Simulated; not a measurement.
# H2S on CdTe (111), part 2 of 4

The task, for CdTe: adsorb H2S from several starts and take the binding apart.

DFT PBE+D3(BJ), scalar-relativistic, plane waves, PAW.

## Step 3: H2S, donor, over a bridge (Cd-Te) site

The COD entry's cell or inner coordinates are ideal or old and differ from later refinements, so a difference from it is no clean test against experiment.

File input.yaml:

```yaml
crystal:
  lattice:
    - [9.2158675489, 0.0, 0.0]
    - [-4.6079337744, 7.9811754152, 0.0]
    - [0.0, 0.0, 23.679652715]
  atoms:
    - { symbol: Te, position: [0.5, 0.0, 0.3378427926] }
    - { symbol: Te, position: [0.5, 0.5, 0.3378427926] }
    - { symbol: Te, position: [0.0, 0.0, 0.3378427926] }
    - { symbol: Te, position: [0.0, 0.5, 0.3378427926] }
    - { symbol: Cd, position: [0.1666666667, 0.8333333333, 0.3775642595] }
    - { symbol: Cd, position: [0.1666666667, 0.3333333333, 0.3775642595] }
    - { symbol: Cd, position: [0.6666666667, 0.8333333333, 0.3775642595] }
    - { symbol: Cd, position: [0.6666666667, 0.3333333333, 0.3775642595] }
    - { symbol: Te, position: [0.6666666667, 0.8333333333, 0.5057359546] }
    - { symbol: Te, position: [0.6666666667, 0.3333333333, 0.5057359546] }
    - { symbol: Te, position: [0.1666666667, 0.8333333333, 0.5057359546] }
    - { symbol: Te, position: [0.1666666667, 0.3333333333, 0.5057359546] }
    - { symbol: Cd, position: [0.3333333333, 0.6666666667, 0.5270077012] }
    - { symbol: Cd, position: [0.3333333333, 0.1666666667, 0.5270077012] }
    - { symbol: Cd, position: [0.8333333333, 0.6666666667, 0.5270077012] }
    - { symbol: Cd, position: [0.8333333333, 0.1666666667, 0.5270077012] }
    - { symbol: S, position: [0.25, 0.25, 0.668057067] }
    - { symbol: H, position: [0.3728541352, 0.3391499345, 0.709303449] }
    - { symbol: H, position: [0.1271458648, 0.1608500655, 0.709303449] }
basis:
  ecutwfc: 420
kpoints:
  mp_grid: { grid: [2, 2, 1] }
hamiltonian:
  xc: pbe
  dispersion: d3bj
scf:
  occupations: { method: gaussian, width: 0.05 }
output:
  forces: true
  eigenvalues: true
  write_density: true
  write_potential: true
  elf: true
  volumetric_format: npy
relax:
  adjacent_minimum: "off"
  f_tol: 0.04
  max_steps: 100
  constraints: [{ sites: [0, 1, 2, 3, 4, 5, 6, 7] }]
efield:
  axis: 3
  dipole_correction: true
  ramp_width: 0.04
```

Launch:

```console
dft run input.yaml --threads 4 --pin off --max-ram 10240MiB --backend cpu --events-out ev --progress --plain --runs-dir out
```

Output:

```text
Warning: RAYON_NUM_THREADS=4 ignored (pool sized by the plan → 4); use --threads N
Engine: dft, aarch64-unknown-linux-gnu
Pseudopotentials: kind: paw
Pseudopotential: Te, paw, valence charge 16, recommended cutoff 420 eV (normal), Te.paw
Pseudopotential: Cd, paw, valence charge 20, recommended cutoff 420 eV (normal), Cd.paw
Pseudopotential: S, paw, valence charge 6, recommended cutoff 420 eV (normal), S.paw
Pseudopotential: H, paw, valence charge 1, recommended cutoff 420 eV (normal), H.paw
Functional definition: PBE
  parameter kappa = 0.804
  parameter beta = 0.06672455060314922
  exchange = pbe_x(kappa = kappa, mu = beta*pi^2/3)
  correlation = pbe_c(beta = beta)
Crystal: 19 atoms, lattice volume = 1741.720 Å³
Basis set: ecut = 420 eV, 34111 PW (Γ), exchange–correlation on 128×128×320 points (8 copies of the dense FFT grid, shifted against one another)
Bands: 178, of which v1, the nominal top of the filled ones, is band 148 counted from 1 (147 counted from 0)
Symmetry: 1 space group operations
Space group: P1 (ITA 1), of the structure as read, at distance tolerance 1.2e-4 Å
k-points: 4
Non-local potential: Te, projectors of the file, l = 0: 2, l = 1: 2, l = 2: 2, l = 3: 2
Non-local potential: Cd, projectors of the file, l = 0: 3, l = 1: 2, l = 2: 2, l = 3: 1
Non-local potential: S, projectors of the file, l = 0: 2, l = 1: 2, l = 2: 2
Non-local potential: H, projectors of the file, l = 0: 2, l = 1: 1
PAW form: soft (Blöchl's): semilocal exchange-correlation on the pseudo side does not see the compensation charge
PAW one-centre angular grid: Te, 590 points (default); XC on 64 Gauss nodes
PAW one-centre angular grid: Cd, 590 points (default); XC on 64 Gauss nodes
PAW one-centre angular grid: S, 110 points (default); XC on 64 Gauss nodes
PAW one-centre angular grid: H, 110 points (default); XC on 64 Gauss nodes
Initial density: superposition of atomic densities (neutral atoms: chi_scale 0, normalization atom), corrected by the library's trained network
Initial wavefunctions: pseudopotential atomic-orbital guess
Functional: x = pbe(κ = 0.804, μ = 0.2195149727645171), c = pbe(β = 0.06672455060314922)
SCF iter   1: F=—  HF=-122816.695738 eV  |F-HF|=—  |Δ(HF+E_count)|=         —  Δρ=1.29e-3  dr2=4.76e-1  ethr=1.77e-3  p=0.770 e·Å  D=8.00e-2 V/Å  ΔV_dip=-1.90 eV  dr2_dipole=2.40e-1  V_vac-E_F(+/−)=3.62/5.51 eV  ⟨swp⟩=8.0  Hψ=3136  notcnv=0  defer=50
efield: sawtooth ramp at fractional position 0.0036 (placed from the atoms, in the widest stretch of the axis that holds none; the zero of the levels goes with the place), width 0.0400; the density the first Hamiltonian is built on has a dipole p = 0.770 e·Å; the dipole correction subtracts the counter field D = 8.00e-2 V/Å, which shifts the + side's vacuum level by -1.90 eV against the − side's; the planar-averaged density in the ramp window peaks in size at 2.7e-5 e/Å³
preconditioner: auto → LDOS  [insulator: Δε(μ)=0.097 eV  Ē_g=10.428 eV  σ=0.050 eV  W_gap=0.82  n_scr=224 (ndim 8)  ℏωp=11.0 eV  f_vac=0.640  D(μ)=6.18/eV (n_scr^D=12)  ε∞_Penn≈2.1  β→1.0]
SCF iter   2: F=—  HF=-122816.681996 eV  |F-HF|=—  |Δ(HF+E_count)|=   1.37e-2  Δρ=1.33e-3  dr2=2.56e-1  ethr=1.61e-4  p=1.356 e·Å  D=1.41e-1 V/Å  ΔV_dip=-3.34 eV  dr2_dipole=9.64e-2  V_vac-E_F(+/−)=2.34/5.67 eV  ⟨swp⟩=3.5  Hψ=1191  notcnv=0  defer=88
SCF iter   3: F=—  HF=-122816.645839 eV  |F-HF|=—  |Δ(HF+E_count)|=   3.62e-2  Δρ=7.30e-4  dr2=4.32e-2  ethr=8.65e-5  p=1.153 e·Å  D=1.20e-1 V/Å  ΔV_dip=-2.84 eV  dr2_dipole=1.12e-3  V_vac-E_F(+/−)=2.82/5.65 eV  ⟨swp⟩=3.0  Hψ=1171  notcnv=0  defer=91
SCF iter   4: F=—  HF=-122816.639110 eV  |F-HF|=—  |Δ(HF+E_count)|=   6.73e-3  Δρ=3.02e-4  dr2=1.70e-2  ethr=1.46e-5  p=1.182 e·Å  D=1.23e-1 V/Å  ΔV_dip=-2.91 eV  dr2_dipole=3.76e-3  V_vac-E_F(+/−)=2.75/5.65 eV  ⟨swp⟩=2.2  Hψ=1107  notcnv=0  defer=87
SCF iter   5: F=—  HF=-122816.639166 eV  |F-HF|=—  |Δ(HF+E_count)|=   5.54e-5  Δρ=2.16e-4  dr2=3.18e-3  ethr=5.75e-6  p=1.182 e·Å  D=1.23e-1 V/Å  ΔV_dip=-2.91 eV  dr2_dipole=6.65e-4  V_vac-E_F(+/−)=2.75/5.66 eV  ⟨swp⟩=2.0  Hψ=689  notcnv=0  defer=87
SCF iter   6: F=—  HF=-122816.638960 eV  |F-HF|=—  |Δ(HF+E_count)|=   2.06e-4  Δρ=1.10e-4  dr2=2.75e-3  ethr=1.07e-6  p=1.188 e·Å  D=1.23e-1 V/Å  ΔV_dip=-2.92 eV  dr2_dipole=7.05e-4  V_vac-E_F(+/−)=2.74/5.66 eV  ⟨swp⟩=2.0  Hψ=1055  notcnv=0  defer=87
SCF iter   7: F=—  HF=-122816.638826 eV  |F-HF|=—  |Δ(HF+E_count)|=   1.34e-4  Δρ=3.13e-5  dr2=1.24e-4  ethr=9.30e-7  p=1.190 e·Å  D=1.24e-1 V/Å  ΔV_dip=-2.93 eV  dr2_dipole=2.82e-5  V_vac-E_F(+/−)=2.73/5.66 eV  ⟨swp⟩=1.0  Hψ=625  notcnv=0  defer=87
SCF iter   8: F=—  HF=-122816.638831 eV  |F-HF|=—  |Δ(HF+E_count)|=   5.04e-6  Δρ=2.38e-5  dr2=9.98e-5  ethr=4.18e-8  p=1.192 e·Å  D=1.24e-1 V/Å  ΔV_dip=-2.93 eV  dr2_dipole=2.49e-5  V_vac-E_F(+/−)=2.73/5.66 eV  ⟨swp⟩=2.0  Hψ=757  notcnv=0  defer=87
SCF iter   9: F=-122816.638795 eV  HF=-122816.638828 eV  |F-HF|=3.27e-5  |Δ(HF+E_count)|=   2.73e-6  Δρ=1.34e-5  dr2=2.91e-5  ethr=1.35e-8  p=1.191 e·Å  D=1.24e-1 V/Å  ΔV_dip=-2.93 eV  dr2_dipole=6.02e-6  V_vac-E_F(+/−)=2.73/5.66 eV  ⟨swp⟩=29.5  Hψ=7202  notcnv=0
SCF 1 converged in 9 iterations: F = -122816.638795 eV  dr2 = 2.91e-5
relax step   1: F+E_penalty+E_count = -122816.63879522 eV  Δ(F+E_penalty+E_count) = +0.000e0 eV  max|allowed force component| = 1.516e0 eV/Å  Δτ_max = 0.0000 Å  (9 SCF iters, dr2 threshold 4.00e-5 eV, accepted)
[... from here on, the SCF cycles and remarks between the steps are left out, and one step in 5 is shown ...]
relax step   2: F+E_penalty+E_count = -122816.70860342 eV  Δ(F+E_penalty+E_count) = -6.981e-2 eV  max|allowed force component| = 7.244e-1 eV/Å  Δτ_max = 0.1385 Å  (5 SCF iters, dr2 threshold 1.00e-4 eV, accepted)
relax step   5: F+E_penalty+E_count = -122816.82945064 eV  Δ(F+E_penalty+E_count) = -5.494e-2 eV  max|allowed force component| = 2.585e-1 eV/Å  Δτ_max = 0.1924 Å  (7 SCF iters, dr2 threshold 4.68e-5 eV, accepted)
relax step  10: F+E_penalty+E_count = -122816.92583542 eV  Δ(F+E_penalty+E_count) = -1.938e-2 eV  max|allowed force component| = 3.628e-1 eV/Å  Δτ_max = 0.1951 Å  (6 SCF iters, dr2 threshold 7.68e-5 eV, accepted)
relax step  15: F+E_penalty+E_count = -122817.51428590 eV  Δ(F+E_penalty+E_count) = -2.225e-1 eV  max|allowed force component| = 4.221e-1 eV/Å  Δτ_max = 0.1947 Å  (6 SCF iters, dr2 threshold 1.00e-4 eV, accepted)
relax step  20: F+E_penalty+E_count = -122817.98126100 eV  Δ(F+E_penalty+E_count) = -1.213e-2 eV  max|allowed force component| = 1.096e-1 eV/Å  Δτ_max = 0.2000 Å  (7 SCF iters, dr2 threshold 3.50e-6 eV, accepted)
relax step  25: F+E_penalty+E_count = -122818.01498822 eV  Δ(F+E_penalty+E_count) = -3.469e-3 eV  max|allowed force component| = 2.971e-1 eV/Å  Δτ_max = 0.1370 Å  (6 SCF iters, dr2 threshold 1.00e-4 eV, accepted)
relax step  30: F+E_penalty+E_count = -122818.02152656 eV  Δ(F+E_penalty+E_count) = -1.324e-3 eV  max|allowed force component| = 3.467e-2 eV/Å  Δτ_max = 0.1090 Å  (9 SCF iters, dr2 threshold 2.46e-6 eV, accepted)
relax step  35: F+E_penalty+E_count = -122818.08718745 eV  Δ(F+E_penalty+E_count) = -2.329e-2 eV  max|allowed force component| = 4.505e-1 eV/Å  Δτ_max = 0.1929 Å  (6 SCF iters, dr2 threshold 6.46e-5 eV, accepted)
relax step  40: F+E_penalty+E_count = -122818.17573817 eV  Δ(F+E_penalty+E_count) = -5.825e-3 eV  max|allowed force component| = 4.666e-2 eV/Å  Δτ_max = 0.1046 Å  (8 SCF iters, dr2 threshold 4.78e-6 eV, accepted)
relax step  45: F+E_penalty+E_count = -122818.18650444 eV  Δ(F+E_penalty+E_count) = -1.319e-3 eV  max|allowed force component| = 7.951e-2 eV/Å  Δτ_max = 0.1462 Å  (8 SCF iters, accepted)
relax step  50: F+E_penalty+E_count = -122818.19146186 eV  Δ(F+E_penalty+E_count) = -2.215e-3 eV  max|allowed force component| = 4.424e-2 eV/Å  Δτ_max = 0.1118 Å  (5 SCF iters, dr2 threshold 1.84e-5 eV, accepted)
relax step  52: F+E_penalty+E_count = -122818.19180183 eV  Δ(F+E_penalty+E_count) = +1.344e-5 eV  max|allowed force component| = 2.990e-2 eV/Å  Δτ_max = 0.0458 Å  (7 SCF iters, accepted)
WARN: The output density's exchange-correlation potential varies sharply where the density is thin. Do not read a vacuum level from v_tot or v_xc, or from such a field of the output density. On a cell that repeats whose density bears no net charge and no dipole along the vacuum's axis use v_es (v_loc + v_h of the components); under efield.dipole_correction with no amplitude use v_es + v_field, which holds any external_charges[].barrier, or the levels of the report's work_function block, which leave it out; under a non-zero efield.amplitude the vacuum is tilted and has no level; on a cell that repeats and bears such a dipole with no correction it is tilted too, and efield.dipole_correction with no amplitude gives each side of its ramp a level where efield: is served; in a cell that repeats whose density bears a net charge (total_charge, or a fill off its count) it is curved and has none; of a slab under crystal.periodic whose density bears no net charge use v_es, which has a level on each side, short of where the two are joined; of another it falls or rises all the way out and has none; of a slab beside external_charges read slab_vacuum_level instead, which it has where they leave it neutral. The grid or the basis barely resolves most such structure, and the values can differ between equally converged runs; as a rule a tighter scf.convergence.dr2_threshold does not remove it. Where the density itself ripples (under the LDA too) a higher basis.ecutwfc lessens it. The files hold the spikes' plane waves up to the density's cutoff. Files: v_tot_of_output_density and the like, and their columns of v_z.tsv (output.write_potential); v_xc_of_output_density and the like, and their columns of v_comp_z.tsv (output.write_potential_components). Measured: with its Gaussian average of σ = 0.25 Å subtracted twice, the exchange-correlation potential is over 0.1 eV at 694 of the grid points where the equally averaged density (valence and model cores) is under 1e-3 e/Å³, and 0.685 eV at the most among them, at an averaged density of 8.2e-4 e/Å³. The input density's (outcome.potential() and, of a run that writes arrays, v_tot and v_xc) is over 0.1 eV, so measured, at 694 points of its own thin density, 0.684 eV at the most. See output.write_potential in the manual, Limitations
SCF converged after 7 iterations
Free energy (F): -122818.191802 eV
Harris-Foulkes:  -122818.191802 eV  (|F-HF|=4.69e-9)
Internal energy: -122818.191802 eV  (E = F + TS)
E sigma→0 (E₀):  -122818.191802 eV
Fermi energy:    -0.537185 eV
Dipole field:    D = 0.008049 V/Å  (p = 0.077478 e·Å, saw-weighted, corrected)
Work function:   Φ+ = 4.5876 eV   Φ− = 4.7782 eV
Levels:          The Fermi level and band energies are counted from a zero that moves with the ramp; work functions are not
--- Per-component energies (eV) ---
  E_band       = -8853.960520
  E_kinetic    = 5611.730525
  E_local      = -279101.825041  (includes V_loc(G=0)·N_el)
  E_nonlocal   = -2183.837318
  E_hartree    = 138446.511928
  E_xc         = -2519.434226
  E_vxc        = -2711.166591  (∫ρ·V_xc dr)
  E_paw        = -70566.127500  (= ΣΔE_a)
  E_vpaw       = -7367.368647  (= ΣTr[D̂ρ^β])
  E_aug_tail   = -0.003677  (compensation charges beyond the density's cutoff)
  E_efield     = 0.000312  (sawtooth field / dipole correction)
  E_vefield    = 5.487165  (∫n·V_field dr)
  E_ewald      = 87499.290600
  E_disp       = -4.497404  (pairwise vdW)
  E_smearing   = -0.000000  (= −TS)
  E_closure    = 0.000000  (closes the sum)
  Σ components = -122818.191802   (vs F -122818.191802, Δ=0.00e0)
--- Forces (eV/Å), atoms counted from 1 ---
  atom   1  Te     0.03961735     0.01157323     0.01387671
  atom   2  Te     0.03296847     0.03102939     0.02281271
  atom   3  Te     0.05026263     0.02919599     0.03410517
  atom   4  Te     0.05568058     0.03227500    -0.01712998
  atom   5  Cd    -0.16981533     0.08600528     0.01114841
  atom   6  Cd    -0.01786949    -0.18258723     0.01547716
  atom   7  Cd     0.03316146     0.01035801    -0.08519146
  atom   8  Cd    -0.01768757    -0.01197807     0.01627317
  atom   9  Te    -0.00609683     0.00378512     0.00145673
  atom  10  Te    -0.00097021     0.00335430     0.00105849
  atom  11  Te    -0.00119970    -0.01075702     0.00407496
  atom  12  Te     0.00093260    -0.01084426     0.00235814
  atom  13  Cd     0.00429959    -0.00270377    -0.00262956
  atom  14  Cd     0.00568199     0.00553275    -0.01329344
  atom  15  Cd    -0.00405510     0.00526739    -0.00618681
  atom  16  Cd    -0.00165918    -0.00036773    -0.00413334
  atom  17  S     -0.00491500     0.02989561     0.00450459
  atom  18  H      0.01911493    -0.01305192     0.00341201
  atom  19  H     -0.01748399    -0.01594159    -0.00194727
  max |Σ_I F_I| component: 4.64e-5 eV/Å
--- Band table (eV) ---
[... 4 lines left out ...]
--- Relaxed structure (52 steps of the walk, 51 accepted, 0 SCFs on fresh bases) ---
  F+E_penalty+E_count = -122818.19180183 eV   max|allowed force component| = 2.990e-2 eV/Å
  atoms:
    - { symbol: Te, position: [0.5, 0.0, 0.3378427926] }
    - { symbol: Te, position: [0.5, 0.5, 0.3378427926] }
    - { symbol: Te, position: [0.0, 0.0, 0.3378427926] }
    - { symbol: Te, position: [2.7755575615628914e-17, 0.5, 0.3378427926] }
    - { symbol: Cd, position: [0.16666666670000008, 0.8333333333000001, 0.37756425949999994] }
    - { symbol: Cd, position: [0.1666666667, 0.3333333333, 0.37756425949999994] }
    - { symbol: Cd, position: [0.6666666667000001, 0.8333333333000001, 0.37756425949999994] }
    - { symbol: Cd, position: [0.6666666667, 0.3333333333, 0.37756425949999994] }
    - { symbol: Te, position: [0.500329991800217, 0.7500222470995322, 0.5042505659793106] }
    - { symbol: Te, position: [0.5111009361528789, 0.25497544641225733, 0.5042423601151573] }
    - { symbol: Te, position: [-0.0008736030906135728, 0.7484539348639847, 0.5023537167387997] }
    - { symbol: Te, position: [-0.001167636389174137, 0.2522319866568251, 0.5025022033174783] }
    - { symbol: Cd, position: [0.16742470720889868, 0.5842505542315843, 0.462816826321536] }
    - { symbol: Cd, position: [0.17234865279035577, 0.0871608264615868, 0.47104308672883594] }
    - { symbol: Cd, position: [0.6646151639580946, 0.583932972766416, 0.4621627484124141] }
    - { symbol: Cd, position: [0.6651551245832907, 0.0802603565714461, 0.461859885940495] }
    - { symbol: S, position: [0.18909674857163497, 0.1102679178276329, 0.6238080724690098] }
    - { symbol: H, position: [0.2355034869794371, -0.00599485625628923, 0.6320786384250658] }
    - { symbol: H, position: [0.02609308099394928, -0.009480745941892457, 0.6197141167922641] }
```

It took 19 min on 4 threads of Arm Neoverse V2, shared host; peak memory 5 GiB.

The steps of the relaxation:

```csv
step,energy from step 1 (eV/cell),largest force component (eV/Å)
1,0.0000,1.5155
2,-0.0698,0.7244
3,-0.1133,0.1034
4,-0.1357,0.8654
5,-0.1907,0.2585
6,-0.2206,0.2020
7,-0.2350,0.3660
8,-0.2522,0.4082
9,-0.2677,0.3364
10,-0.2870,0.3628
11,-0.3230,0.2676
12,-0.3828,0.1931
13,-0.4868,0.3062
14,-0.6530,0.4248
15,-0.8755,0.4221
16,-1.0742,0.2190
17,-1.2090,0.1112
18,-1.2904,0.1096
19,-1.3303,0.0805
20,-1.3425,0.1096
21,-1.3514,0.2094
22,-1.3587,0.3159
23,-1.3660,0.3422
24,-1.3727,0.3671
25,-1.3762,0.2971
26,-1.3786,0.1685
27,-1.3799,0.0622
28,-1.3807,0.0406
29,-1.3814,0.0762
30,-1.3827,0.0347
31,-1.3827,0.0347
32,-1.3856,0.1076
33,-1.4008,0.2296
34,-1.4251,0.2541
35,-1.4484,0.4505
36,-1.4764,0.2455
37,-1.5051,0.0969
38,-1.5236,0.0734
39,-1.5311,0.0912
40,-1.5369,0.0467
41,-1.5411,0.0701
42,-1.5435,0.1631
43,-1.5449,0.1329
44,-1.5464,0.0504
45,-1.5477,0.0795
46,-1.5464,0.3533
47,-1.5488,0.0989
48,-1.5495,0.1798
49,-1.5505,0.1562
50,-1.5527,0.0442
51,-1.5530,0.0215
52,-1.5530,0.0299
```

Step 1 is the start. Step 46 was tried and not accepted.

From the log: gap on the mesh 1.30 eV; ionisation potential 5.24 eV (top face), 5.43 eV (bottom face); electron affinity 3.94 eV (top face), 4.13 eV (bottom face); dipole along +c 0.077 e·Å per cell.

Plane-averaged electrostatic potential energy of an electron across the slab, counted from the valence-band top:

(z (Å), V (eV)): (2.07, 5.43), (2.37, 5.43), (2.96, 5.43), (3.26, 5.43), (3.55, 5.43), (3.85, 5.43), (4.44, 5.43), (4.74, 5.42), (5.03, 5.42), (5.62, 5.37), (5.92, 5.29), (6.22, 5.13), (6.51, 4.75), (7.10, 1.89), (7.40, 0.18), (7.70, 0.65), (8.29, -2.31), (8.58, -5.07), (8.88, -4.67), (9.18, -2.61), (9.77, 0.65), (10.06, 1.00), (10.36, -0.30), (10.95, -4.04), (11.25, -5.36), (11.54, -3.47), (11.84, -0.15), (12.43, 0.04), (12.73, 1.11), (13.02, 3.37), (13.62, 4.76), (13.91, 4.64), (14.21, 4.01), (14.50, 3.25), (15.10, 3.26), (15.39, 4.11), (15.69, 4.76), (16.28, 5.15), (16.58, 5.20), (16.87, 5.22), (17.17, 5.23), (17.76, 5.24), (18.06, 5.24), (18.35, 5.24), (18.94, 5.24), (19.24, 5.24), (19.54, 5.24), (19.83, 5.24), (20.42, 5.24), (20.72, 5.24)

Density in a lattice plane of the grid's cell (edges 9.22 and 23.68 Å, at 0.000 of the third edge), which holds Te and H.

Ten even steps from ' ' (0.00 e/Å³) to '@' (12.60 e/Å³):
```
                    
                    
                    
                    
                    
                    
                    
                    
                    
                    
            ::      
                    
@@        @@        
                    
                    
                    
                    
                    
                    
                    
```
Columns run along the first of these edges and rows up along the second, over one cell in 10 and 20 even steps from the bottom left corner. Atoms in the plane (fractional): Te at (0.50, 0.34), Te at (0.00, 0.34), H at (0.24, 0.63), H at (0.03, 0.62).

ELF in the same plane.

Ten even steps from ' ' (0.00) to '@' (0.95):
```
                    
                    
                    
                    
  ..                
..--::              
%%**@@@@..        ::
@@####++            
                    
..::................
..--::..  ..==::..  
++--....==++--....==
  ++::::++  ++::::++
**##....##**##....##
**==    ==**==    ==
                    
                    
                    
                    
                    
```
Columns run along the first of these edges and rows up along the second, over one cell in 10 and 20 even steps from the bottom left corner. Atoms in the plane (fractional): Te at (0.50, 0.34), Te at (0.00, 0.34), H at (0.24, 0.63), H at (0.03, 0.62).

Both are smooth fields of the valence electrons: close to the nuclei they are not physical.

Outside the cores ELF peaks at 1.00 at H; 0.97 beside S, off the lines to its neighbours, 0.9 Å from S; 0.84 beside Te, off the lines to its neighbours, 1.4 Å from Te.

(Continued in part 3 of 4.)
